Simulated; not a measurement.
# LiPd: response to strain, part 2 of 2

LiPd is deformed so: zz strain of +2 %. What stress and forces result, by LAPW, PAW and all-electron datasets made for the crystal?

DFT PBEsol; a database cell (COD). «Crystal datasets» are all-electron PAW datasets made for this crystal. Earlier steps stand in the parts before.

**5. All-electron PAW on datasets made for the crystal**

input.yaml

```yaml
crystal:
  lattice:
    - [2.7669990074, 0.0, 0.0]
    - [-1.3834995037, 2.3962914327, 0.0]
    - [0.0, 0.0, 4.23198]
  atoms:
    - { symbol: Li, position: [0.6666666667, 0.3333333333, 0.0] }
    - { symbol: Pd, position: [0.0, 0.0, 0.5] }
kpoints:
  mp_grid: { grid: [14, 14, 8] }
scf:
  occupations: { method: fermi_dirac, width: 0.05 }
hamiltonian:
  xc: pbesol
  pseudopotentials: { kind: all_electron, datasets: crystal }
output:
  forces: true
  stress: true
  eigenvalues: true
  efg: { contact_densities: true }
```

Started as:

```console
$ dft run input.yaml --threads 1 --pin off --max-ram 3072MiB --backend cpu --events-out ev --progress --plain --runs-dir out
```

What it wrote:

```text
hamiltonian.pseudopotentials.datasets: crystal makes datasets for this crystal and solves the spheres of its atoms anew in each pass: cutoff 260.0 eV, the density's 1040.0 eV; for an error of 0.50 meV an atom under PBE, 1.0 meV for the cell; an energy difference from a run of another recipe may be off by several times the error for the cell, under r2SCAN by more, where some 0.1 meV an atom stays at smaller errors; Li in spheres of 1.275 Å, 3 of its electrons in bands; Pd in spheres of 1.376 Å, 18 of its electrons in bands
Pd: output.efg is read without spin–orbit coupling, which moves field gradients at and beside such atoms by some per cent and up to a factor of two; PAW files take it under magnetization.noncollinear and magnetization.spin_orbit
Engine: dft
Pseudopotentials: kind: all_electron
Pseudopotential: Li, paw, valence charge 3, recommended cutoff 260 eV (normal), Koelling and Harmon's equation, gaussian nucleus
Pseudopotential: Pd, paw, valence charge 18, recommended cutoff 260 eV (normal), Koelling and Harmon's equation, gaussian nucleus
Functional definition: PBEsol
  exchange = pbesol_x
  correlation = pbesol_c
Crystal: 2 atoms, lattice volume = 28.060 Å³
Basis set: ecut = 260 eV, 287 PW (Γ), exchange–correlation on 30×30×48 points (8 copies of the dense FFT grid, shifted against one another)
Bands: 15, of which v1, the nominal top of the filled ones, is band 11 counted from 1 (10 counted from 0)
Symmetry: 12 space group operations
Space group: P-6m2 (ITA 187), of the structure as read, at distance tolerance 3.0e-5 Å
k-points: 120 of 1568 (time reversal used)
Non-local potential: Li, projectors of the file, l = 0: 2, l = 1: 1
Non-local potential: Pd, projectors of the file, l = 0: 2, l = 1: 2, l = 2: 2
PAW form: soft (Blöchl's): semilocal exchange-correlation on the pseudo side does not see the compensation charge
PAW one-centre angular grid: Li, 110 points (default); XC on its mesh's 2095 points in the sphere
PAW one-centre angular grid: Pd, 590 points (default); XC on its mesh's 1877 points in the sphere
Initial density: superposition of atomic densities (neutral atoms: chi_scale 0, normalization atom)
Initial wavefunctions: pseudopotential atomic-orbital guess
Functional: x = pbesol(κ = 0.804, μ = 0.12345679012345678), c = pbesol(β = 0.046)
iter 1 solved again at ethr=1.43e-2 eV; its pass at ethr=1.00e-1 eV (dr2=3.00e0 eV) is discarded
SCF iter   1: F=—  HF=-137444.749068 eV  |F-HF|=—  |Δ(HF+E_count)|=         —  Δρ=9.90e-2  dr2=3.11e0  ethr=1.43e-2  ⟨swp⟩=2.0  Hψ=9587  notcnv=0
preconditioner: auto → none  [metal: Δε(μ)=0.034 eV  Ē_g=9.680 eV  σ=0.050 eV  W_gap=0.16  n_scr=2 (ndim 8)  ℏωp=23.2 eV  f_vac=0.000  D(μ)=1.01/eV (n_scr^D=2)  sad-step TF]
iter 2 solved again at ethr=2.31e-4 eV; its pass at ethr=1.43e-2 eV (dr2=4.84e-2 eV) is discarded
SCF iter   2: F=—  HF=-137444.337026 eV  |F-HF|=—  |Δ(HF+E_count)|=   4.12e-1  Δρ=1.34e-2  dr2=4.62e-2  ethr=2.31e-4  ⟨swp⟩=3.4  Hψ=7513  notcnv=0  defer=21
SCF iter   3: F=—  HF=-137444.263086 eV  |F-HF|=—  |Δ(HF+E_count)|=   7.39e-2  Δρ=5.74e-3  dr2=8.10e-3  ethr=2.20e-4  ⟨swp⟩=2.1  Hψ=3602  notcnv=0  defer=4
SCF iter   4: F=—  HF=-137444.290495 eV  |F-HF|=—  |Δ(HF+E_count)|=   2.74e-2  Δρ=9.87e-3  dr2=3.11e-2  ethr=3.86e-5  ⟨swp⟩=3.0  Hψ=4999  notcnv=0  defer=3
SCF iter   5: F=—  HF=-137444.294667 eV  |F-HF|=—  |Δ(HF+E_count)|=   4.17e-3  Δρ=3.99e-3  dr2=5.84e-3  ethr=3.86e-5  ⟨swp⟩=3.0  Hψ=4347  notcnv=0
SCF iter   6: F=—  HF=-137444.295062 eV  |F-HF|=—  |Δ(HF+E_count)|=   3.95e-4  Δρ=1.32e-3  dr2=5.69e-4  ethr=2.78e-5  ⟨swp⟩=2.0  Hψ=3085  notcnv=0
SCF iter   7: F=—  HF=-137444.294983 eV  |F-HF|=—  |Δ(HF+E_count)|=   7.85e-5  Δρ=6.13e-4  dr2=1.25e-4  ethr=2.71e-6  ⟨swp⟩=2.0  Hψ=3918  notcnv=0
SCF iter   8: F=—  HF=-137444.294962 eV  |F-HF|=—  |Δ(HF+E_count)|=   2.14e-5  Δρ=1.12e-4  dr2=3.87e-6  ethr=5.93e-7  ⟨swp⟩=2.0  Hψ=3088  notcnv=0
SCF iter   9: F=—  HF=-137444.294959 eV  |F-HF|=—  |Δ(HF+E_count)|=   2.15e-6  Δρ=2.22e-5  dr2=1.50e-7  ethr=1.84e-8  ⟨swp⟩=3.0  Hψ=3335  notcnv=0
SCF iter  10: F=-137444.294959 eV  HF=-137444.294959 eV  |F-HF|=3.20e-10  |Δ(HF+E_count)|=   2.41e-8  Δρ=1.22e-6  dr2=3.49e-10  ethr=7.17e-10  ⟨swp⟩=2.2  Hψ=3116  notcnv=0
SCF 1 converged in 10 iterations: F = -137444.294962 eV  dr2 = 3.49e-10
  Residual-converged pass: ⟨swp⟩=3.0  Hψ=4101  notcnv=0  max |occ|·‖R‖ = 5.2e-6 eV (tolerance 5.3e-6 eV)  dr2=3.60e-10  dr2_onsite=1.95e-10  max |Δocc| = 4.4e-10
SCF converged after 10 iterations
Free energy (F): -137444.294962 eV
Harris-Foulkes:  -137444.294962 eV  (|F-HF|=3.20e-10)
Internal energy: -137444.291430 eV  (E = F + TS)
E sigma→0 (E₀):  -137444.293196 eV
Entropy (-TS):   -0.003532 eV (-1.766 meV/atom)
Past the cutoff: the bands carry plane waves up to 1.75 times it, of which those up to 1.5 times it add -0.000373 eV an atom, each by itself; the spheres take 0.000257 eV an atom off the energy for waves past 1.75 times it
By the cutoff:   a pressure is off by up to 0.007 GPa (1.2 times the spheres' own share and the shells' term, over an atom's volume, and 0.004 GPa: a bound that held against runs at twice the plane waves)
Past the cutoffs: a stress includes -0.0008 GPa for waves and charges beyond them, in addition to the slope of what the spheres take
In the spheres:  the bands' charges fall short by 2.1e-7 e at most (sound up to 1e-3)
Fermi energy:    12.243995 eV
--- Per-component energies (eV) ---
  The terms above E_closure are by the made datasets' own strengths, without shells solved beside the bands.
--- Forces (eV/Å), atoms counted from 1 ---
  atom   1  Li     0.00000000    -0.00000000     0.00000000
  atom   2  Pd     0.00000000     0.00000000     0.00000000
  max |Σ_I F_I| component: 1.62e-17 eV/Å
--- Stress (GPa, compression-positive) ---
       -3.124996      -0.000000       0.000000
        0.000000      -3.124996       0.000000
        0.000000       0.000000      -3.236287
  P = ⅓ Tr σ = -3.1621 GPa (-31.621 kbar)
--- PAW observables at the nuclei: V_zz in 10²¹ V/m², potentials from the cell's mean, atoms counted from 1 ---
  atom   1  Li V_zz =    -0.196429   η = 0.0000   by run symmetry: allowed
            electrostatic potential = -173.043478 V   contact ρ = 93.293269 e/Å³
  atom   2  Pd V_zz =    +8.855695   η = 0.0000   by run symmetry: allowed
            electrostatic potential = -7244.592890 V   contact ρ = 864363.240844 e/Å³
--- Band table (eV; the first three rows and the last of 120) ---
  k-point 0: bands = ["-71.7280", "-37.4603", "-37.3340", "-37.3340", "-32.7757", "6.3299", "8.3952", "9.7189", "9.7189", "11.2355", "11.2355", "13.2366", "19.4294"]
  k-point 1: bands = ["-71.7279", "-37.4608", "-37.3340", "-37.3340", "-32.7752", "6.3858", "8.4577", "9.7205", "9.7205", "11.2294", "11.2294", "12.7918", "20.0594"]
  k-point 2: bands = ["-71.7279", "-37.4619", "-37.3340", "-37.3340", "-32.7738", "6.5215", "8.6701", "9.7245", "9.7245", "11.2146", "11.2146", "11.8199", "21.5806"]
  k-point 119: bands = ["-71.6897", "-37.5652", "-37.5202", "-37.4171", "-32.7306", "8.9468", "9.1702", "9.4804", "9.8500", "10.6311", "15.1154", "17.8100", "17.8284"]
```

Wall time 10 s (1 thread of Intel Xeon 6975P-C (Granite Rapids), shared host); peak memory 0.65 GiB.

In short: pressure -3.16 GPa; no gap; Vzz Li1 -0.20 (η = 0.00), Pd2 8.86 (η = 0.00) (10²¹ V/m²).

**6. Side by side**

Stress (GPa, compression positive):

| method | xx | yy | zz | yz | xz | xy |
| --- | --- | --- | --- | --- | --- | --- |
| LAPW | -3.13 | -3.13 | -3.24 | 0.00 | 0.00 | 0.00 |
| PAW | -3.09 | -3.09 | -3.21 | 0.00 | 0.00 | 0.00 |
| crystal datasets | -3.12 | -3.12 | -3.24 | 0.00 | 0.00 | 0.00 |

```
          method  pressure (GPa)  Vzz Li1 (10²¹ V/m²)  Vzz Pd2 (10²¹ V/m²)  SCF cycles, all passes
            LAPW           -3.16                    –                    –                       9
             PAW           -3.13                -0.22                 9.17                       6
crystal datasets           -3.16                -0.20                 8.86                      10
```

**7. Results**

The summary covers parts 1 to 2.

| quantity | value |
| --- | --- |
| pressure | LAPW -3.16, PAW -3.13, crystal datasets -3.16 GPa |
| largest shear or deviatoric stress (LAPW) | 0.07 GPa |

What this shows: The largest part of the stress beyond the pressure is 0.07 GPa in size, in the zz component; the atoms are carried along and not relaxed. No run of the undeformed cell stands beside it, so the pressure holds what the given cell had before the change. PAW: stress within 0.04 GPa of LAPW. Crystal datasets: stress within 0.01 GPa of LAPW.
